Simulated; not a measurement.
# The cluster TiSi5: spin-state energies by level, part 2 of 3

Is the singlet the ground state of the cluster TiSi5? Other spin states are computed and compared level by level.

Gaussian basis; as each input shows.

**15. Relaxing the quintet**

in.yaml reads:

```yaml
crystal:
  periodic: [false, false, false]
  atoms:
    - {symbol: Ti, position_ang: [-0.306596, -0.786499, 2.341897]}
    - {symbol: Si, position_ang: [1.857604, 0.013666, 1.303718]}
    - {symbol: Si, position_ang: [3.131268, -1.886353, 0.557412]}
    - {symbol: Si, position_ang: [-0.210980, 0.239329, 0.142549]}
    - {symbol: Si, position_ang: [1.704092, -2.056137, 2.565363]}
    - {symbol: Si, position_ang: [0.734012, -1.939206, 0.342061]}
basis:
  gaussian: {orbitals: def2-SVP}
magnetization: {spin_polarized: true, initial_magnetization: 4}
hamiltonian: {xc: r2scan, dispersion: d4}
scf: {lower_state_search: "off"}
output: {orbitals: {seedname: orbitals}}
relax: {f_tol: 0.02, max_steps: 100}
```

Launch:

```console
$ dft run in.yaml --threads 4 --pin off --events-out ev --progress --plain --max-ram 4787MiB
```

The log of the run:

```text
Functional definition: r2SCAN
  name "r2SCAN"
  cite "Furness, Kaplan, Ning, Perdew & Sun, J. Phys. Chem. Lett. 11, 8208 (2020) doi:10.1021/acs.jpclett.0c02405"
  cite "Furness, Kaplan, Ning, Perdew & Sun, J. Phys. Chem. Lett. 11, 9248 (2020) doi:10.1021/acs.jpclett.0c03077"
  parent r2scan
  parameter k0 = 0.174
  parameter k1 = 0.065
  parameter a1 = 4.9479
  exchange = r2scan_x(k0 = k0, k1 = k1, a1 = a1)
  correlation = r2scan_c
these checks for a lower state are left out or cut short: stability, starts, cluster_reference, orbital_swaps, neighbouring_geometries, increment
1360 factors; their error is unknown
mean field evaluation 1: about -62446.9509 eV, gradient 8.4e1 eV
mean field evaluation 2: about -62272.0124 eV, gradient 1.6e2 eV
mean field evaluation 4: about -62328.8983 eV, gradient 1.8e2 eV
mean field evaluation 8: about -62452.0235 eV, gradient 5.2e1 eV
mean field evaluation 16: about -62480.2681 eV, gradient 1.9e0 eV
mean field -62480.19934437 eV, -2296.1049753053 hartree, gradient 5.2e-6 eV, S^2 6.037627; 0 other end points of the search recorded, 0 dependent functions left out
the calculation of the forces begins
reference -62480.19936652 eV, -2296.1049761195 hartree; 48, 44 occupied and 73, 77 virtual orbitals, 1360 factors
relax step   1: F+E_penalty+E_count = -62480.28935675 eV  Δ(F+E_penalty+E_count) = +0.000e0 eV  max|allowed force component| = 1.809e0 eV/Å  Δτ_max = 0.0000 Å  (115 SCF iters, accepted)
these checks for a lower state are left out or cut short: stability, starts, cluster_reference, orbital_swaps, neighbouring_geometries, increment
1360 factors; their error is unknown
mean field evaluation 32: about -62480.5405 eV, gradient 5.7e-4 eV
mean field -62480.54054803 eV, -2296.1175143085 hartree, gradient 3.1e-6 eV, S^2 6.037796; 0 other end points of the search recorded, 0 dependent functions left out
the calculation of the forces begins
reference -62480.54057022 eV, -2296.1175151241 hartree; 48, 44 occupied and 73, 77 virtual orbitals, 1360 factors
relax step   2: F+E_penalty+E_count = -62480.63054045 eV  Δ(F+E_penalty+E_count) = -3.412e-1 eV  max|allowed force component| = 5.626e-1 eV/Å  Δτ_max = 0.1140 Å  (51 SCF iters, accepted)
these checks for a lower state are left out or cut short: stability, starts, cluster_reference, orbital_swaps, neighbouring_geometries, increment
1360 factors; their error is unknown
mean field -62480.56196657 eV, -2296.1183014255 hartree, gradient 7.3e-6 eV, S^2 6.037404; 0 other end points of the search recorded, 0 dependent functions left out
the calculation of the forces begins
reference -62480.56198872 eV, -2296.1183022396 hartree; 48, 44 occupied and 73, 77 virtual orbitals, 1360 factors
relax step   3: F+E_penalty+E_count = -62480.65199627 eV  Δ(F+E_penalty+E_count) = -2.146e-2 eV  max|allowed force component| = 2.862e-1 eV/Å  Δτ_max = 0.0909 Å  (54 SCF iters, accepted)
these checks for a lower state are left out or cut short: stability, starts, cluster_reference, orbital_swaps, neighbouring_geometries, increment
1360 factors; their error is unknown
mean field -62480.52598082 eV, -2296.1169789737 hartree, gradient 2.7e-6 eV, S^2 6.035614; 0 other end points of the search recorded, 0 dependent functions left out
the calculation of the forces begins
reference -62480.52600308 eV, -2296.1169797917 hartree; 48, 44 occupied and 73, 77 virtual orbitals, 1360 factors
relax step   4: F+E_penalty+E_count = -62480.61664685 eV  Δ(F+E_penalty+E_count) = +3.535e-2 eV  max|allowed force component| = 6.989e-1 eV/Å  Δτ_max = 0.1090 Å  (60 SCF iters, rejected (line search))
these checks for a lower state are left out or cut short: stability, starts, cluster_reference, orbital_swaps, neighbouring_geometries, increment
1360 factors; their error is unknown
mean field evaluation 64: about -62480.5864 eV, gradient 7.1e-3 eV
mean field -62480.58639866 eV, -2296.1191992882 hartree, gradient 5.8e-6 eV, S^2 6.037292; 0 other end points of the search recorded, 0 dependent functions left out
the calculation of the forces begins
reference -62480.58642087 eV, -2296.1192001045 hartree; 48, 44 occupied and 73, 77 virtual orbitals, 1360 factors
relax step   5: F+E_penalty+E_count = -62480.67658266 eV  Δ(F+E_penalty+E_count) = -2.459e-2 eV  max|allowed force component| = 8.699e-2 eV/Å  Δτ_max = 0.0535 Å  (57 SCF iters, accepted)
these checks for a lower state are left out or cut short: stability, starts, cluster_reference, orbital_swaps, neighbouring_geometries, increment
1360 factors; their error is unknown
mean field -62480.59452266 eV, -2296.1194978398 hartree, gradient 4.6e-6 eV, S^2 6.035540; 0 other end points of the search recorded, 0 dependent functions left out
the calculation of the forces begins
reference -62480.59454496 eV, -2296.1194986592 hartree; 48, 44 occupied and 73, 77 virtual orbitals, 1360 factors
relax step   6: F+E_penalty+E_count = -62480.68537782 eV  Δ(F+E_penalty+E_count) = -8.795e-3 eV  max|allowed force component| = 2.336e-1 eV/Å  Δτ_max = 0.1000 Å  (72 SCF iters, accepted)
these checks for a lower state are left out or cut short: stability, starts, cluster_reference, orbital_swaps, neighbouring_geometries, increment
1360 factors; their error is unknown
mean field evaluation 96: about -62480.6075 eV, gradient 4.6e-6 eV
mean field -62480.60752821 eV, -2296.1199757849 hartree, gradient 4.6e-6 eV, S^2 6.034699; 0 other end points of the search recorded, 0 dependent functions left out
the calculation of the forces begins
reference -62480.60755047 eV, -2296.1199766028 hartree; 48, 44 occupied and 73, 77 virtual orbitals, 1360 factors
relax step   7: F+E_penalty+E_count = -62480.69834369 eV  Δ(F+E_penalty+E_count) = -1.297e-2 eV  max|allowed force component| = 1.818e-1 eV/Å  Δτ_max = 0.0202 Å  (58 SCF iters, accepted)
these checks for a lower state are left out or cut short: stability, starts, cluster_reference, orbital_swaps, neighbouring_geometries, increment
1360 factors; their error is unknown
mean field -62480.64344928 eV, -2296.1212958599 hartree, gradient 3.3e-6 eV, S^2 6.036045; 0 other end points of the search recorded, 0 dependent functions left out
the calculation of the forces begins
reference -62480.64347096 eV, -2296.1212966567 hartree; 48, 44 occupied and 73, 77 virtual orbitals, 1360 factors
relax step   8: F+E_penalty+E_count = -62480.73626224 eV  Δ(F+E_penalty+E_count) = -3.792e-2 eV  max|allowed force component| = 4.610e-1 eV/Å  Δτ_max = 0.1955 Å  (75 SCF iters, accepted)
these checks for a lower state are left out or cut short: stability, starts, cluster_reference, orbital_swaps, neighbouring_geometries, increment
1360 factors; their error is unknown
mean field -62480.64037468 eV, -2296.1211828704 hartree, gradient 3.1e-6 eV, S^2 6.037408; 0 other end points of the search recorded, 0 dependent functions left out
the calculation of the forces begins
reference -62480.64039638 eV, -2296.1211836677 hartree; 48, 44 occupied and 73, 77 virtual orbitals, 1360 factors
relax step   9: F+E_penalty+E_count = -62480.73151281 eV  Δ(F+E_penalty+E_count) = +4.749e-3 eV  max|allowed force component| = 3.155e-1 eV/Å  Δτ_max = 0.1346 Å  (53 SCF iters, rejected (line search))
these checks for a lower state are left out or cut short: stability, starts, cluster_reference, orbital_swaps, neighbouring_geometries, increment
1360 factors; their error is unknown
mean field evaluation 128: about -62480.6749 eV, gradient 2.7e-3 eV
mean field -62480.67494607 eV, -2296.1224533456 hartree, gradient 4.3e-6 eV, S^2 6.038730; 0 other end points of the search recorded, 0 dependent functions left out
the calculation of the forces begins
reference -62480.67496754 eV, -2296.1224541345 hartree; 48, 44 occupied and 73, 77 virtual orbitals, 1360 factors
relax step  10: F+E_penalty+E_count = -62480.76781282 eV  Δ(F+E_penalty+E_count) = -3.155e-2 eV  max|allowed force component| = 8.674e-2 eV/Å  Δτ_max = 0.0665 Å  (53 SCF iters, accepted)
these checks for a lower state are left out or cut short: stability, starts, cluster_reference, orbital_swaps, neighbouring_geometries, increment
1360 factors; their error is unknown
mean field -62480.68044848 eV, -2296.1226555555 hartree, gradient 3.0e-6 eV, S^2 6.042077; 0 other end points of the search recorded, 0 dependent functions left out
the calculation of the forces begins
reference -62480.68046957 eV, -2296.1226563303 hartree; 48, 44 occupied and 73, 77 virtual orbitals, 1360 factors
relax step  11: F+E_penalty+E_count = -62480.77535314 eV  Δ(F+E_penalty+E_count) = -7.540e-3 eV  max|allowed force component| = 1.300e-1 eV/Å  Δτ_max = 0.1000 Å  (52 SCF iters, accepted)
these checks for a lower state are left out or cut short: stability, starts, cluster_reference, orbital_swaps, neighbouring_geometries, increment
1360 factors; their error is unknown
mean field -62480.68538379 eV, -2296.1228369247 hartree, gradient 3.9e-6 eV, S^2 6.042768; 0 other end points of the search recorded, 0 dependent functions left out
the calculation of the forces begins
reference -62480.68540477 eV, -2296.1228376956 hartree; 48, 44 occupied and 73, 77 virtual orbitals, 1360 factors
relax step  12: F+E_penalty+E_count = -62480.78027857 eV  Δ(F+E_penalty+E_count) = -4.925e-3 eV  max|allowed force component| = 3.663e-2 eV/Å  Δτ_max = 0.0412 Å  (55 SCF iters, accepted)
these checks for a lower state are left out or cut short: stability, starts, cluster_reference, orbital_swaps, neighbouring_geometries, increment
1360 factors; their error is unknown
mean field evaluation 160: about -62480.6860 eV, gradient 2.0e-6 eV
mean field -62480.68598054 eV, -2296.1228588547 hartree, gradient 5.1e-6 eV, S^2 6.043075; 0 other end points of the search recorded, 0 dependent functions left out
the calculation of the forces begins
reference -62480.68600154 eV, -2296.1228596265 hartree; 48, 44 occupied and 73, 77 virtual orbitals, 1360 factors
relax step  13: F+E_penalty+E_count = -62480.78069430 eV  Δ(F+E_penalty+E_count) = -4.157e-4 eV  max|allowed force component| = 9.317e-3 eV/Å  Δτ_max = 0.0131 Å  (51 SCF iters, accepted)
Total energy: -62480.78071530 eV, -2296.1263402930 hartree
Atom 0 at    -0.150123    -0.561784     2.580281 Å, force    -0.002766     0.003789     0.005891 eV/Å
Atom 1 at     1.830324     0.100569     1.143836 Å, force     0.009317    -0.003789     0.000944 eV/Å
Atom 2 at     3.218998    -1.708683     0.819046 Å, force     0.003528     0.009040     0.000010 eV/Å
Atom 3 at    -0.292792     0.144061     0.044995 Å, force    -0.001899     0.000037    -0.001468 eV/Å
Atom 4 at     1.586959    -2.448813     2.407105 Å, force    -0.002253    -0.002160     0.002202 eV/Å
Atom 5 at     0.716033    -1.940551     0.257737 Å, force    -0.005926    -0.006918    -0.007579 eV/Å
Dipole moment:    -0.675367     0.261429     0.819096 e Å
Checks for a lower state left out: stability, starts, cluster_reference, orbital_swaps, neighbouring_geometries, increment
```

Run time: 2.2 min. Hardware: 4 threads of Arm Neoverse V1, shared host.

Along the way: (the energy doesn't fall at every step)

```csv
step,energy from step 1 (eV),largest force component (eV/Å)
1,0.0000,1.8089
2,-0.3412,0.5626
3,-0.3626,0.2862
4,-0.3273,0.6989
5,-0.3872,0.0870
6,-0.3960,0.2336
7,-0.4090,0.1818
8,-0.4469,0.4610
9,-0.4422,0.3155
10,-0.4785,0.0867
11,-0.4860,0.1300
12,-0.4909,0.0366
13,-0.4913,0.0093
```

Close pairs (by a distance rule), those that changed most:

```csv
bond,before (Å),after (Å),change (Å)
Si2–Si5,2.429,2.856,+0.427
Ti1–Si6,2.532,2.836,+0.304
Ti1–Si4,2.429,2.636,+0.207
Ti1–Si5,2.388,2.571,+0.182
Si3–Si6,2.407,2.576,+0.168
Si2–Si3,2.406,2.304,-0.102
Si3–Si5,2.469,2.394,-0.075
Si4–Si6,2.383,2.326,-0.057
```

Contacts that opened: Si2–Si5 2.43 to 2.86 Å.

**16. Quintet, first pass, PBE-D4/def2-SVP**

in.yaml reads:

```yaml
crystal:
  periodic: [false, false, false]
  atoms:
    - {symbol: Ti, position_ang: [-0.150123, -0.561784, 2.580281]}
    - {symbol: Si, position_ang: [1.830324, 0.100569, 1.143836]}
    - {symbol: Si, position_ang: [3.218998, -1.708683, 0.819046]}
    - {symbol: Si, position_ang: [-0.292792, 0.144061, 0.044995]}
    - {symbol: Si, position_ang: [1.586959, -2.448813, 2.407105]}
    - {symbol: Si, position_ang: [0.716033, -1.940551, 0.257737]}
basis:
  gaussian: {orbitals: def2-SVP, initial_orbitals: start.molden}
magnetization: {spin_polarized: true, initial_magnetization: 4}
hamiltonian: {xc: pbe, dispersion: d4}
output: {orbitals: {seedname: orbitals}}
```

Launched as before.

The log of the run, shortened:

```text
Functional definition: PBE
  name "PBE"
  cite "Perdew, Burke & Ernzerhof, Phys. Rev. Lett. 77, 3865 (1996) doi:10.1103/PhysRevLett.77.3865"
  parent pbe
[...]
1360 factors; their error is unknown
[...]
mean field -62459.24499342 eV, -2295.3349171115 hartree, gradient 6.3e-6 eV, S^2 6.023031; 11 other end points of the search recorded, 0 dependent functions left out
reference -62459.24504377 eV, -2295.3349189616 hartree; 48, 44 occupied and 73, 77 virtual orbitals, 1360 factors
Total energy: -62459.75216589 eV, -2295.3535553560 hartree
```

Wall time 26 s (4 threads of Arm Neoverse V1, shared host).

Report: HOMO -4.03 eV, LUMO -4.41 eV (over both spins; with the spin held, an empty level of the minority spin lies below the top filled one); ⟨S²⟩ 6.023 (pure: 6.00).

**17. Quintet, PBE0-D4/def2-TZVP**

Edit in.yaml of step 16 so:

```diff
@@ -10,5 +10,6 @@
 basis:
-  gaussian: {orbitals: def2-SVP, initial_orbitals: start.molden}
+  gaussian: {orbitals: def2-TZVP, initial_orbitals: start.molden}
 magnetization: {spin_polarized: true, initial_magnetization: 4}
-hamiltonian: {xc: pbe, dispersion: d4}
+hamiltonian: {xc: pbe0, dispersion: d4}
+scf: {omitted_lower_state_checks: [starts]}
 output: {orbitals: {seedname: orbitals}}
```

Launched as before.

The log of the run, shortened:

```text
Functional definition: PBE0
  name "PBE0"
  cite "Adamo & Barone, J. Chem. Phys. 110, 6158 (1999) doi:10.1063/1.478522"
  cite "Perdew, Burke & Ernzerhof, Phys. Rev. Lett. 77, 3865 (1996) doi:10.1103/PhysRevLett.77.3865"
  parent pbe
[...]
1806 factors; their error is unknown
[...]
mean field -62479.39651540 eV, -2296.0754718850 hartree, gradient 3.9e-6 eV, S^2 6.043903; 0 other end points of the search recorded, 0 dependent functions left out
reference -62479.39654625 eV, -2296.0754730186 hartree; 48, 44 occupied and 182, 186 virtual orbitals, 1806 factors
Total energy: -62479.83015922 eV, -2296.0914080014 hartree
Checks for a lower state left out: starts
```

Run time: 48 s. Hardware: 4 threads of Arm Neoverse V1, shared host; peak memory 1.8 GiB.

From the report: HOMO -5.10 eV, LUMO -3.61 eV (over both spins); ⟨S²⟩ 6.044 (pure: 6.00).

**18. Quintet, PBE-D4/def2-TZVP**

Edit in.yaml of step 17 so:

```diff
@@ -12,3 +12,3 @@
 magnetization: {spin_polarized: true, initial_magnetization: 4}
-hamiltonian: {xc: pbe0, dispersion: d4}
+hamiltonian: {xc: pbe, dispersion: d4}
 scf: {omitted_lower_state_checks: [starts]}
```

Launched as before.

The log of the run, shortened:

```text
Functional definition: PBE
  name "PBE"
  cite "Perdew, Burke & Ernzerhof, Phys. Rev. Lett. 77, 3865 (1996) doi:10.1103/PhysRevLett.77.3865"
  parent pbe
[...]
1673 factors; their error is unknown
[...]
mean field -62476.02357484 eV, -2295.9515186057 hartree, gradient 4.7e-6 eV, S^2 6.026069; 0 other end points of the search recorded, 0 dependent functions left out
reference -62476.02361579 eV, -2295.9515201104 hartree; 48, 44 occupied and 182, 186 virtual orbitals, 1673 factors
Total energy: -62476.53073791 eV, -2295.9701565048 hartree
Checks for a lower state left out: starts
```

Run time: 15 s. Hardware: 4 threads of Arm Neoverse V1, shared host.

Report: HOMO -4.06 eV, LUMO -4.37 eV (over both spins; with the spin held, an empty level of the minority spin lies below the top filled one); ⟨S²⟩ 6.026 (pure: 6.00).

**19. Quintet, r2SCAN-D4/def2-TZVP**

Edit in.yaml of step 18 so:

```diff
@@ -12,3 +12,3 @@
 magnetization: {spin_polarized: true, initial_magnetization: 4}
-hamiltonian: {xc: pbe, dispersion: d4}
+hamiltonian: {xc: r2scan, dispersion: d4}
 scf: {omitted_lower_state_checks: [starts]}
```

Same command.

The log of the run, shortened:

```text
Functional definition: r2SCAN
  name "r2SCAN"
  cite "Furness, Kaplan, Ning, Perdew & Sun, J. Phys. Chem. Lett. 11, 8208 (2020) doi:10.1021/acs.jpclett.0c02405"
  cite "Furness, Kaplan, Ning, Perdew & Sun, J. Phys. Chem. Lett. 11, 9248 (2020) doi:10.1021/acs.jpclett.0c03077"
  parent r2scan
[...]
1673 factors; their error is unknown
[...]
mean field -62497.12910537 eV, -2296.7271325468 hartree, gradient 6.7e-6 eV, S^2 6.052125; 0 other end points of the search recorded, 0 dependent functions left out
reference -62497.12912418 eV, -2296.7271332379 hartree; 48, 44 occupied and 182, 186 virtual orbitals, 1673 factors
Total energy: -62497.22383793 eV, -2296.7306139043 hartree
Checks for a lower state left out: starts
```

Run time: 63 s. Hardware: 4 threads of Arm Neoverse V1, shared host; peak memory 1 GiB.

Report: HOMO -4.37 eV, LUMO -4.18 eV (over both spins); ⟨S²⟩ 6.052 (pure: 6.00).

**20. Quintet, B2PLYP/def2-TZVP**

Edit in.yaml of step 19 so:

```diff
@@ -12,4 +12,3 @@
 magnetization: {spin_polarized: true, initial_magnetization: 4}
-hamiltonian: {xc: r2scan, dispersion: d4}
+hamiltonian: {xc: {name: B2PLYP}}
 scf: {omitted_lower_state_checks: [starts]}
-output: {orbitals: {seedname: orbitals}}
```

Same command.

The log of the run, shortened:

```text
Functional definition: B2PLYP
  name "B2PLYP"
  cite "Grimme, J. Chem. Phys. 124, 034108 (2006) doi:10.1063/1.2148954"
  cite "Becke, Phys. Rev. A 38, 3098 (1988) doi:10.1103/PhysRevA.38.3098"
  cite "Lee, Yang & Parr, Phys. Rev. B 37, 785 (1988) doi:10.1103/PhysRevB.37.785"
[...]
1513 factors; integrals over basis functions are off by at most 8.4e-4 eV
[...]
mean field -62470.92669473 eV, -2295.7642117162 hartree, gradient 3.1e-6 eV, S^2 6.065384; 0 other end points of the search recorded, 0 dependent functions left out
30 core orbitals not correlated: weight in the atoms' cores, before any rotation towards them, 1.000 or more for the frozen orbitals, at most 0.000 for the correlated occupied ones
reference -62470.92684352 eV, -2295.7642171844 hartree; 18, 14 occupied and 182, 186 virtual orbitals, 1513 factors
second order -31.04109236 eV of doubles, -0.00000000 eV of singles
Total energy: -62479.30793846 eV, -2296.0722167424 hartree
Checks for a lower state left out: starts
```

Run time: 40 s. Hardware: 4 threads of Arm Neoverse V1, shared host; peak memory 1.1 GiB.

From the report: ⟨S²⟩ 6.065 (pure: 6.00).

**21. Quintet, LC-ωPBE/def2-TZVP**

Edit in.yaml of step 20 so:

```diff
@@ -12,3 +12,4 @@
 magnetization: {spin_polarized: true, initial_magnetization: 4}
-hamiltonian: {xc: {name: B2PLYP}}
+hamiltonian: {xc: {name: LC-wPBE}}
 scf: {omitted_lower_state_checks: [starts]}
+output: {orbitals: {seedname: orbitals}}
```

Launched as before.

The log of the run, shortened:

```text
Functional definition: LC-wPBE
  name "LC-wPBE"
  cite "Vydrov & Scuseria, J. Chem. Phys. 125, 234109 (2006) doi:10.1063/1.2409292"
  cite "Heyd & Scuseria, J. Chem. Phys. 120, 7274 (2004) doi:10.1063/1.1668634"
  cite "Ernzerhof & Perdew, J. Chem. Phys. 109, 3313 (1998) doi:10.1063/1.476928"
  cite "Perdew, Burke & Ernzerhof, Phys. Rev. Lett. 77, 3865 (1996) doi:10.1103/PhysRevLett.77.3865"
  parent pbe
[...]
1673 factors; their error is unknown
574 factors; integrals over basis functions are off by at most 2.1e-5 eV
[...]
mean field -62481.26139884 eV, -2296.1440050873 hartree, gradient 8.2e-6 eV, S^2 6.100447; 0 other end points of the search recorded, 0 dependent functions left out
reference -62481.26139885 eV, -2296.1440050875 hartree; 48, 44 occupied and 182, 186 virtual orbitals, 1673 factors
Total energy: -62481.26139885 eV, -2296.1440050875 hartree
Checks for a lower state left out: starts
```

It took 41 s on 4 threads of Arm Neoverse V1, shared host; peak memory 1.4 GiB.

From the report: HOMO -7.29 eV, LUMO -1.68 eV (over both spins); ⟨S²⟩ 6.100 (pure: 6.00).

**22. Quintet, LC-ωPBE(0.10)/def2-SVP**

Edit in.yaml of step 21 so:

```diff
@@ -10,5 +10,5 @@
 basis:
-  gaussian: {orbitals: def2-TZVP, initial_orbitals: start.molden}
+  gaussian: {orbitals: def2-SVP, initial_orbitals: start.molden}
 magnetization: {spin_polarized: true, initial_magnetization: 4}
-hamiltonian: {xc: {name: LC-wPBE}}
+hamiltonian: {xc: {name: LC-wPBE, parameters: {omega: 0.1/bohr}}}
 scf: {omitted_lower_state_checks: [starts]}
```

Same command.

The log of the run, shortened:

```text
Functional definition: LC-wPBE
  name "LC-wPBE"
  cite "Vydrov & Scuseria, J. Chem. Phys. 125, 234109 (2006) doi:10.1063/1.2409292"
  cite "Heyd & Scuseria, J. Chem. Phys. 120, 7274 (2004) doi:10.1063/1.1668634"
  cite "Ernzerhof & Perdew, J. Chem. Phys. 109, 3313 (1998) doi:10.1063/1.476928"
  cite "Perdew, Burke & Ernzerhof, Phys. Rev. Lett. 77, 3865 (1996) doi:10.1103/PhysRevLett.77.3865"
  parent pbe
[...]
  with omega = 0.1/bohr from the input
[...]
1360 factors; their error is unknown
132 factors; integrals over basis functions are off by at most 2.2e-7 eV
[...]
mean field -62463.28651397 eV, -2295.4834402522 hartree, gradient 8.7e-6 eV, S^2 6.024596; 0 other end points of the search recorded, 0 dependent functions left out
reference -62463.28651411 eV, -2295.4834402571 hartree; 48, 44 occupied and 73, 77 virtual orbitals, 1360 factors
Total energy: -62463.28651411 eV, -2295.4834402571 hartree
Checks for a lower state left out: starts
```

Wall time 22 s (4 threads of Arm Neoverse V1, shared host).

Report: HOMO -5.45 eV, LUMO -3.05 eV (over both spins); ⟨S²⟩ 6.025 (pure: 6.00).

(Part 2 of 3 ends here.)
